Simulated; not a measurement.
# BeAs+ (triplet): from Hartree-Fock to the top rungs at distance As1–Be2 = 5.804 Å, cc-pVDZ

Aim: climb from Hartree-Fock through coupled cluster and multireference methods for BeAs+ (triplet) at one geometry and basis, and see what each rung misses.

The runs use an electronic-structure code, Gaussian basis; cc-pVDZ, core rule «outside noble gas», up to 15 orbitals frozen.

Plan: UHF; CCSD(T) on natural orbitals of UHF; CCSD(T) on UHF; BCCD(T) on natural orbitals of UHF; CISD; CCSDT(Q) on natural orbitals of UHF; CCSDT(Q) on UHF; CASSCF and MRCISD+Q, 4 electrons in 4 orbitals; CASSCF and NEVPT2, 4 electrons in 4 orbitals; CASSCF and MRCISD+Q, 6 electrons in 8 orbitals; CASSCF and NEVPT4(SD), 6 electrons in 8 orbitals; CASSCF and NEVPT2, 6 electrons in 8 orbitals; Full CI.

52 further runs of the same task are left out: 25 for a known fault of the program, 2 for a mislabelled method, 20 that didn't finish, 5 set aside as unsound or not needed.

## (1) The geometry

The geometry derives from a PBE0/def2-TZVP stationary point (not a proven minimum). One bond is set to the value named and the two fragments are kept rigid. No spin-orbit coupling is included. The filled d shell of As may be among the frozen orbitals whatever the setting's name suggests; the logs give the count.

2 atoms, charge 1, spin multiplicity 3.

Atoms are counted from 1 here; the program's logs count them from 0.

No contacts short enough for the rule that draws bonds.

As a file:

```xyz
2

As    0.0000    0.0000    0.0000
Be    0.0000    0.0000    5.8040
```

In the tables R marks a restricted open-shell determinant and U an unrestricted one; 'pair' is the active space of 4 electrons in 4 orbitals; 'valence' is the active space of 6 electrons in 8 orbitals; energies count from the table's Hartree-Fock row.

## (2) UHF

The input, in.yaml:

```yaml
crystal:
  periodic: [false, false, false]
  atoms:
    - {symbol: As, position_ang: [0.000000, 0.000000, 0.000000]}
    - {symbol: Be, position_ang: [0.000000, 0.000000, 5.804000]}
basis:
  gaussian: {orbitals: cc-pVDZ}
total_charge: 1
magnetization: {spin_polarized: true, initial_magnetization: 2}
hamiltonian: {xc: hf}
output: {orbitals: {seedname: orbitals}}
```

Launch:

```bash
dft run in.yaml --threads 1 --pin off --events-out ev --progress --plain --max-ram 2393MiB
```

The log of the run:

```text
Functional definition: HF
  name "HF"
  cite "Fock, Z. Phys. 61, 126 (1930) doi:10.1007/BF01340294"
  parent pbe
  exchange = exact_x
  correlation = 0
459 factors; integrals over basis functions are off by at most 3.0e-4 eV
mean field evaluation 1: about -61180.8074 eV, gradient 5.8e0 eV
mean field evaluation 2: about -61180.8091 eV, gradient 5.8e0 eV
mean field evaluation 4: about -61181.2667 eV, gradient 1.3e0 eV
mean field evaluation 8: about -61180.9568 eV, gradient 2.7e0 eV
mean field evaluation 16: about -61181.9060 eV, gradient 8.6e-3 eV
mean field evaluation 32: about -61181.8443 eV, gradient 8.3e-1 eV
mean field evaluation 64: about -61182.3461 eV, gradient 6.0e-1 eV
mean field evaluation 96: about -61182.2075 eV, gradient 1.2e0 eV
mean field evaluation 128: about -61182.3503 eV, gradient 7.5e-6 eV
mean field evaluation 160: about -61181.3803 eV, gradient 1.5e0 eV
mean field -61183.25433329 eV, -2248.4431252490 hartree, gradient 2.6e-5 eV, S^2 2.999791; 5 other end points of the search recorded, 0 dependent functions left out
reference -61183.25433329 eV, -2248.4431252490 hartree; 19, 17 occupied and 22, 24 virtual orbitals, 459 factors
Total energy: -61183.25433329 eV, -2248.4431252490 hartree
```

It took 1.5 s on 1 thread of Arm Neoverse V2, shared host.

From the report: ⟨S²⟩ of the determinant 3.000 (pure triplet: 2.00). The determinant is far from a pure spin state, so its energy mixes those of several spin states (harmless only where they are near-degenerate, as at dissociation).

## (3) CCSD(T) on natural orbitals of UHF

The input, in.yaml:

```yaml
crystal:
  periodic: [false, false, false]
  atoms:
    - {symbol: As, position_ang: [0.000000, 0.000000, 0.000000]}
    - {symbol: Be, position_ang: [0.000000, 0.000000, 5.804000]}
basis:
  gaussian: {orbitals: cc-pVDZ}
total_charge: 1
magnetization: {spin_polarized: false, initial_magnetization: 2}
correlation: {method: ccsd_t, electrons: outside_noble_gas}
output: {forces: true}
```

Launched as before.

The log of the run, cut to the lines that bear on the results:

```text
Functional definition: HF
  name "HF"
  cite "Fock, Z. Phys. 61, 126 (1930) doi:10.1007/BF01340294"
  parent pbe
[...]
459 factors; integrals over basis functions are off by at most 3.0e-4 eV
[...]
mean field -61181.83109625 eV, -2248.3908222527 hartree, gradient 6.5e-7 eV, S^2 2.000000; 18 other end points of the search recorded, 0 dependent functions left out
[...]
determinant -61181.83109625 eV, -2248.3908222527 hartree, with singles and doubles -61184.74889135 eV, -2248.4980492448 hartree
determinant -61181.78716175 eV, -2248.3892076894 hartree, with singles and doubles -61184.70475780 eV, -2248.4964273668 hartree
determinant -61180.84417205 eV, -2248.3545534571 hartree, with singles and doubles -61183.42523114 eV, -2248.4494056291 hartree
determinant -61180.79424182 eV, -2248.3527185551 hartree, with singles and doubles -61183.17536558 eV, -2248.4402232393 hartree
[...]
unrestricted determinant -61183.25433329 eV, -2248.4431252490 hartree, S^2 2.9998
15 core orbitals not correlated: weight in the atoms' cores, before any rotation towards them, 1.000 or more for the frozen orbitals, at most 0.000 for the correlated occupied ones
reference -61178.83158263 eV, -2248.2805921603 hartree; 4, 2 occupied and 22, 24 virtual orbitals, 459 factors
second order -5.03507467 eV of doubles, -6.76523626 eV of singles
cycle   1  -6.29796911 eV  change    2.2e-8 eV  update   9.0e-7
[...]
cycle   6  -6.29796872 eV  change   -1.7e-7 eV  update   2.9e-7
perturbative correction -0.06242367 eV, -0.0022940276 hartree
WARN: these amplitudes may be one of several solutions (largest doubles amplitude 0.11, level shift 8.97 eV)
[...]
Total energy: -61185.19197503 eV, -2248.5143322695 hartree
Atom 0 at     0.000000     0.000000     0.000000 Å, force     0.000000    -0.000000     0.035412 eV/Å
Atom 1 at     0.000000     0.000000     5.804000 Å, force    -0.000000     0.000000    -0.035412 eV/Å
Dipole moment:    -0.000000     0.000000     4.994194 e Å
```

Run time: 11 s. Hardware: 1 thread of Arm Neoverse V2, shared host.

From the report: correlation -6.3604 eV; T1 0.370; largest double amplitude 0.11. The report flags that the cluster equations may have other roots.

## (4) CCSD(T) on UHF

in.yaml: that of step 3 with these lines changed.

```diff
@@ -8,3 +8,3 @@
 total_charge: 1
-magnetization: {spin_polarized: false, initial_magnetization: 2}
+magnetization: {spin_polarized: true, initial_magnetization: 2}
 correlation: {method: ccsd_t, electrons: outside_noble_gas}
```

Launched as before.

The log of the run, cut to the lines that bear on the results:

```text
Functional definition: HF
  name "HF"
  cite "Fock, Z. Phys. 61, 126 (1930) doi:10.1007/BF01340294"
  parent pbe
[...]
459 factors; integrals over basis functions are off by at most 3.0e-4 eV
[...]
mean field -61183.25433329 eV, -2248.4431252490 hartree, gradient 1.1e-6 eV, S^2 2.999791; 19 other end points of the search recorded, 0 dependent functions left out
determinant -61183.25433329 eV, -2248.4431252490 hartree, with singles and doubles -61185.14755277 eV, -2248.5126997817 hartree
determinant -61182.35757544 eV, -2248.4101700059 hartree, with singles and doubles -61184.36924446 eV, -2248.4840974788 hartree
determinant -61182.35025509 eV, -2248.4099009881 hartree, with singles and doubles -61184.37159362 eV, -2248.4841838089 hartree
determinant -61181.90606017 eV, -2248.3935771258 hartree, with singles and doubles -61184.71392688 eV, -2248.4967643241 hartree
[...]
determinant -61181.89358698 eV, -2248.3931187447 hartree, with singles and doubles -61184.71634720 eV, -2248.4968532694 hartree
15 core orbitals not correlated: weight in the atoms' cores, before any rotation towards them, 1.000 or more for the frozen orbitals, at most 0.000 for the correlated occupied ones
reference -61183.25433329 eV, -2248.4431252490 hartree; 4, 2 occupied and 22, 24 virtual orbitals, 459 factors
second order -1.49004227 eV of doubles, -0.00000000 eV of singles
cycle   1  -1.89522164 eV  change   -4.6e-8 eV  update   4.2e-6
[...]
cycle   6  -1.89522207 eV  change   -1.2e-7 eV  update   9.9e-7
perturbative correction -0.02062887 eV, -0.0007580969 hartree
[...]
Total energy: -61185.17018423 eV, -2248.5135314724 hartree
Atom 0 at     0.000000     0.000000     0.000000 Å, force     0.000000     0.000000     0.036989 eV/Å
Atom 1 at     0.000000     0.000000     5.804000 Å, force    -0.000000     0.000000    -0.036989 eV/Å
Dipole moment:     0.000000    -0.000000     5.033643 e Å
```

It took 8 s on 1 thread of Arm Neoverse V2, shared host.

From the report: ⟨S²⟩ of the determinant 3.000 (pure triplet: 2.00); correlation -1.9159 eV; T1 0.017; largest double amplitude 0.06. The determinant is far from a pure spin state, so its energy mixes those of several spin states (harmless only where they are near-degenerate, as at dissociation).

## (5) BCCD(T) on natural orbitals of UHF

The input, in.yaml:

```yaml
crystal:
  periodic: [false, false, false]
  atoms:
    - {symbol: As, position_ang: [0.000000, 0.000000, 0.000000]}
    - {symbol: Be, position_ang: [0.000000, 0.000000, 5.804000]}
basis:
  gaussian: {orbitals: cc-pVDZ}
total_charge: 1
magnetization: {spin_polarized: false, initial_magnetization: 2}
correlation: {method: bccd_t, electrons: outside_noble_gas}
```

Launched as before.

The log of the run, cut to the lines that bear on the results:

```text
Functional definition: HF
  name "HF"
  cite "Fock, Z. Phys. 61, 126 (1930) doi:10.1007/BF01340294"
  parent pbe
[...]
459 factors; integrals over basis functions are off by at most 3.0e-4 eV
[...]
mean field -61181.83109625 eV, -2248.3908222527 hartree, gradient 6.5e-7 eV, S^2 2.000000; 18 other end points of the search recorded, 0 dependent functions left out
[...]
determinant -61181.83109625 eV, -2248.3908222527 hartree, with singles and doubles -61184.74889135 eV, -2248.4980492448 hartree
determinant -61181.78716175 eV, -2248.3892076894 hartree, with singles and doubles -61184.70475780 eV, -2248.4964273668 hartree
determinant -61180.84417205 eV, -2248.3545534571 hartree, with singles and doubles -61183.42523114 eV, -2248.4494056291 hartree
determinant -61180.79424182 eV, -2248.3527185551 hartree, with singles and doubles -61183.17536558 eV, -2248.4402232393 hartree
[...]
determinant -61178.83158263 eV, -2248.2805921603 hartree, with singles and doubles -61184.72576198 eV, -2248.4971992561 hartree
determinant -61178.83158263 eV, -2248.2805921603 hartree, with singles and doubles -61185.12955176 eV, -2248.5120382568 hartree
the reference fills the natural orbitals of an unrestricted determinant, so it is not stationary
unrestricted determinant -61183.25433329 eV, -2248.4431252490 hartree, S^2 2.9998
15 core orbitals not correlated: weight in the atoms' cores, before any rotation towards them, 1.000 or more for the frozen orbitals, at most 0.000 for the correlated occupied ones
reference -61178.83158263 eV, -2248.2805921603 hartree; 4, 2 occupied and 22, 24 virtual orbitals, 459 factors
second order -5.03507467 eV of doubles, -6.76523626 eV of singles
cycle   1  -6.62812947 eV  change   -3.3e-1 eV  update   7.6e-2
[...]
cycle  26  -6.30125088 eV  change    2.2e-6 eV  update   8.0e-7
perturbative correction -0.02093030 eV, -0.0007691744 hartree
WARN: these amplitudes may be one of several solutions (largest doubles amplitude 0.06, level shift 8.97 eV)
Total energy: -61185.15376381 eV, -2248.5129280334 hartree
```

Run time: 10 s. Hardware: 1 thread of Arm Neoverse V2, shared host.

From the report: correlation -6.3222 eV; largest double amplitude 0.06. The report flags that the cluster equations may have other roots.

## (6) CISD

in.yaml: that of step 5 with these lines changed.

```diff
@@ -9,2 +9,2 @@
 magnetization: {spin_polarized: false, initial_magnetization: 2}
-correlation: {method: bccd_t, electrons: outside_noble_gas}
+correlation: {active_space: {ras: {orbitals: [2, 2, 22], electrons: 6, max_holes: 2, max_particles: 2}, fixed_orbitals: true}}
```

Launched as before.

The log of the run, cut to the lines that bear on the results:

```text
Functional definition: HF
  name "HF"
  cite "Fock, Z. Phys. 61, 126 (1930) doi:10.1007/BF01340294"
  parent pbe
[...]
459 factors; integrals over basis functions are off by at most 3.0e-4 eV
[...]
mean field -61181.83109625 eV, -2248.3908222527 hartree, gradient 6.5e-7 eV, S^2 2.000000; 17 other end points of the search recorded, 0 dependent functions left out
reference -61181.83109625 eV, -2248.3908222527 hartree; 19, 17 occupied and 22, 24 virtual orbitals, 459 factors
state -61184.62045565 eV, -2248.4933293200 hartree
Total energy: -61184.62045565 eV, -2248.4933293200 hartree
```

It took 3.3 s on 1 thread of Arm Neoverse V2, shared host.

From the report: 5,020 determinants.

## (7) CCSDT(Q) on natural orbitals of UHF

in.yaml: that of step 6 with these lines changed.

```diff
@@ -9,2 +9,2 @@
 magnetization: {spin_polarized: false, initial_magnetization: 2}
-correlation: {active_space: {ras: {orbitals: [2, 2, 22], electrons: 6, max_holes: 2, max_particles: 2}, fixed_orbitals: true}}
+correlation: {method: ccsdt_q, electrons: outside_noble_gas}
```

Launched as before.

The log of the run, cut to the lines that bear on the results:

```text
Functional definition: HF
  name "HF"
  cite "Fock, Z. Phys. 61, 126 (1930) doi:10.1007/BF01340294"
  parent pbe
[...]
720 factors; integrals over basis functions are off by at most 1.2e-7 eV
[...]
mean field -61181.83109955 eV, -2248.3908223739 hartree, gradient 2.0e-6 eV, S^2 2.000000; 16 other end points of the search recorded, 0 dependent functions left out
[...]
determinant -61181.83109955 eV, -2248.3908223739 hartree, with singles and doubles -61184.74896829 eV, -2248.4980520724 hartree
determinant -61181.78717058 eV, -2248.3892080140 hartree, with singles and doubles -61184.70483598 eV, -2248.4964302397 hartree
determinant -61180.84417585 eV, -2248.3545535968 hartree, with singles and doubles -61183.42526413 eV, -2248.4494068418 hartree
determinant -61180.79424447 eV, -2248.3527186524 hartree, with singles and doubles -61183.17534106 eV, -2248.4402223380 hartree
[...]
determinant -61178.83158230 eV, -2248.2805921482 hartree, with singles and doubles -61184.72580145 eV, -2248.4972007066 hartree
determinant -61178.83158230 eV, -2248.2805921482 hartree, with singles and doubles -61185.12955447 eV, -2248.5120383565 hartree
the reference fills the natural orbitals of an unrestricted determinant, so it is not stationary
unrestricted determinant -61183.25433405 eV, -2248.4431252772 hartree, S^2 2.9998
15 core orbitals not correlated: weight in the atoms' cores, before any rotation towards them, 1.000 or more for the frozen orbitals, at most 0.000 for the correlated occupied ones
reference -61178.83158230 eV, -2248.2805921482 hartree; 4, 2 occupied and 22, 24 virtual orbitals, 720 factors
second order -5.03512363 eV of doubles, -6.76525626 eV of singles
cycle   1  -6.29797143 eV  change    7.4e-7 eV  update   1.5e-2
[...]
cycle  73  -6.32480921 eV  change   -3.3e-7 eV  update   1.3e-7
perturbative correction -0.00877137 eV, -0.0003223421 hartree
WARN: these amplitudes may be one of several solutions (largest doubles amplitude 0.27, level shift 8.97 eV)
Total energy: -61185.16516289 eV, -2248.5133469417 hartree
```

It took 21 s on 1 thread of Arm Neoverse V2, shared host.

From the report: correlation -6.3336 eV; T1 0.294; largest double amplitude 0.27. The report flags that the cluster equations may have other roots.

## (8) CCSDT(Q) on UHF

in.yaml: that of step 7 with these lines changed.

```diff
@@ -8,3 +8,3 @@
 total_charge: 1
-magnetization: {spin_polarized: false, initial_magnetization: 2}
+magnetization: {spin_polarized: true, initial_magnetization: 2}
 correlation: {method: ccsdt_q, electrons: outside_noble_gas}
```

Same command.

The log of the run, cut to the lines that bear on the results:

```text
Functional definition: HF
  name "HF"
  cite "Fock, Z. Phys. 61, 126 (1930) doi:10.1007/BF01340294"
  parent pbe
[...]
720 factors; integrals over basis functions are off by at most 1.2e-7 eV
[...]
mean field -61183.25433405 eV, -2248.4431252772 hartree, gradient 3.6e-6 eV, S^2 2.999791; 19 other end points of the search recorded, 0 dependent functions left out
determinant -61183.25433405 eV, -2248.4431252772 hartree, with singles and doubles -61185.14755260 eV, -2248.5126997753 hartree
determinant -61182.35757698 eV, -2248.4101700625 hartree, with singles and doubles -61184.36924750 eV, -2248.4840975906 hartree
determinant -61182.35025809 eV, -2248.4099010981 hartree, with singles and doubles -61184.37160677 eV, -2248.4841842923 hartree
determinant -61181.90607626 eV, -2248.3935777171 hartree, with singles and doubles -61184.71399950 eV, -2248.4967669931 hartree
[...]
determinant -61181.90607626 eV, -2248.3935777171 hartree, with singles and doubles -61184.71628089 eV, -2248.4968508324 hartree
determinant -61181.89476944 eV, -2248.3931621992 hartree, with singles and doubles -61184.71566927 eV, -2248.4968283560 hartree
determinant -61181.89359572 eV, -2248.3931190658 hartree, with singles and doubles -61184.71642912 eV, -2248.4968562797 hartree
15 core orbitals not correlated: weight in the atoms' cores, before any rotation towards them, 1.000 or more for the frozen orbitals, at most 0.000 for the correlated occupied ones
reference -61183.25433405 eV, -2248.4431252772 hartree; 4, 2 occupied and 22, 24 virtual orbitals, 720 factors
second order -1.49004147 eV of doubles, -0.00000000 eV of singles
cycle   1  -1.80375213 eV  change   -3.1e-1 eV  update   4.1e-2
[...]
cycle  27  -1.92202154 eV  change   -4.1e-9 eV  update   6.1e-7
perturbative correction -0.00168621 eV, -0.0000619670 hartree
Total energy: -61185.17804180 eV, -2248.5138202330 hartree
```

Wall time 19 s (1 thread of Arm Neoverse V2, shared host).

From the report: ⟨S²⟩ of the determinant 3.000 (pure triplet: 2.00); correlation -1.9237 eV; T1 0.026; largest double amplitude 0.06. The determinant is far from a pure spin state, so its energy mixes those of several spin states (harmless only where they are near-degenerate, as at dissociation).

## (9) CASSCF and MRCISD+Q, 4 electrons in 4 orbitals

The input, in.yaml:

```yaml
crystal:
  periodic: [false, false, false]
  atoms:
    - {symbol: As, position_ang: [0.000000, 0.000000, 0.000000]}
    - {symbol: Be, position_ang: [0.000000, 0.000000, 5.804000]}
basis:
  gaussian: {orbitals: cc-pVDZ}
total_charge: 1
magnetization: {spin_polarized: false, initial_magnetization: 2}
correlation: {method: fic_mrcisd_q, electrons: outside_noble_gas, active_space: {window: {electrons: 4, orbitals: 4}}}
```

Same command.

The log of the run, cut to the lines that bear on the results:

```text
Functional definition: HF
  name "HF"
  cite "Fock, Z. Phys. 61, 126 (1930) doi:10.1007/BF01340294"
  parent pbe
[...]
459 factors; integrals over basis functions are off by at most 3.0e-4 eV
[...]
mean field -61181.83109625 eV, -2248.3908222527 hartree, gradient 6.5e-7 eV, S^2 2.000000; 17 other end points of the search recorded, 0 dependent functions left out
reference -61181.83109625 eV, -2248.3908222527 hartree; 19, 17 occupied and 22, 24 virtual orbitals, 459 factors
state -61183.23396076 eV, -2248.4423765726 hartree
contracted CI cycle   1: correlation 0.00000000 eV, 0.0000000000 hartree, residual 8.75e0 eV
contracted CI cycle   2: correlation -1.86571043 eV, -0.0685635936 hartree, residual 7.77e-1 eV
contracted CI cycle   3: correlation -1.87872721 eV, -0.0690419517 hartree, residual 1.13e-1 eV
[...]
contracted CI cycle   5: correlation -2.30181816 eV, -0.0845902570 hartree, residual 1.28e-1 eV
contracted CI cycle   6: correlation -2.30251731 eV, -0.0846159504 hartree, residual 5.58e-2 eV
contracted CI cycle   7: correlation -2.30270577 eV, -0.0846228761 hartree, residual 3.98e-2 eV
contracted CI cycle   8: correlation -2.30286470 eV, -0.0846287169 hartree, residual 2.90e-2 eV
contracted CI cycle   9: correlation -2.30289237 eV, -0.0846297335 hartree, residual 7.49e-3 eV
contracted CI cycle  10: correlation -2.30289395 eV, -0.0846297917 hartree, residual 1.98e-3 eV
contracted CI cycle  11: correlation -2.30289409 eV, -0.0846297970 hartree, residual 6.98e-4 eV
contracted CI cycle  12: correlation -2.30289411 eV, -0.0846297977 hartree, residual 2.98e-4 eV
state -61182.29811006 eV, -2248.4079846936 hartree; corrected -61184.84591255 eV, -2248.5016147082 hartree
state -61183.23396076 eV, -2248.4423765726 hartree; corrected -61185.20429591 eV, -2248.5147850536 hartree
Total energy: -61185.20429591 eV, -2248.5147850536 hartree
```

It took 4.5 s on 1 thread of Arm Neoverse V2, shared host.

From the report: 10 determinants; active occupations 1.04, 1.00, 1.00, 0.96.

## (10) CASSCF and NEVPT2, 4 electrons in 4 orbitals

in.yaml: that of step 9 with these lines changed.

```diff
@@ -9,2 +9,2 @@
 magnetization: {spin_polarized: false, initial_magnetization: 2}
-correlation: {method: fic_mrcisd_q, electrons: outside_noble_gas, active_space: {window: {electrons: 4, orbitals: 4}}}
+correlation: {method: sc_nevpt2, electrons: outside_noble_gas, active_space: {window: {electrons: 4, orbitals: 4}}}
```

Launched as before.

The log of the run, cut to the lines that bear on the results:

```text
Functional definition: HF
  name "HF"
  cite "Fock, Z. Phys. 61, 126 (1930) doi:10.1007/BF01340294"
  parent pbe
[...]
459 factors; integrals over basis functions are off by at most 3.0e-4 eV
[...]
mean field -61181.83109625 eV, -2248.3908222527 hartree, gradient 6.5e-7 eV, S^2 2.000000; 17 other end points of the search recorded, 0 dependent functions left out
reference -61181.83109625 eV, -2248.3908222527 hartree; 19, 17 occupied and 22, 24 virtual orbitals, 459 factors
state -61183.23396076 eV, -2248.4423765726 hartree
state -61183.23396076 eV, -2248.4423765726 hartree; corrected -61184.76502491 eV, -2248.4986421423 hartree
state -61182.29811006 eV, -2248.4079846936 hartree
state -61182.29811006 eV, -2248.4079846936 hartree; corrected -61183.88332186 eV, -2248.4662401527 hartree
state -61183.23396076 eV, -2248.4423765726 hartree; corrected -61184.76502491 eV, -2248.4986421423 hartree
Total energy: -61184.76502491 eV, -2248.4986421423 hartree
```

Wall time 4.2 s (1 thread of Arm Neoverse V2, shared host).

From the report: 10 determinants; active occupations 1.04, 1.00, 1.00, 0.96.

[end of part 1 of 2]
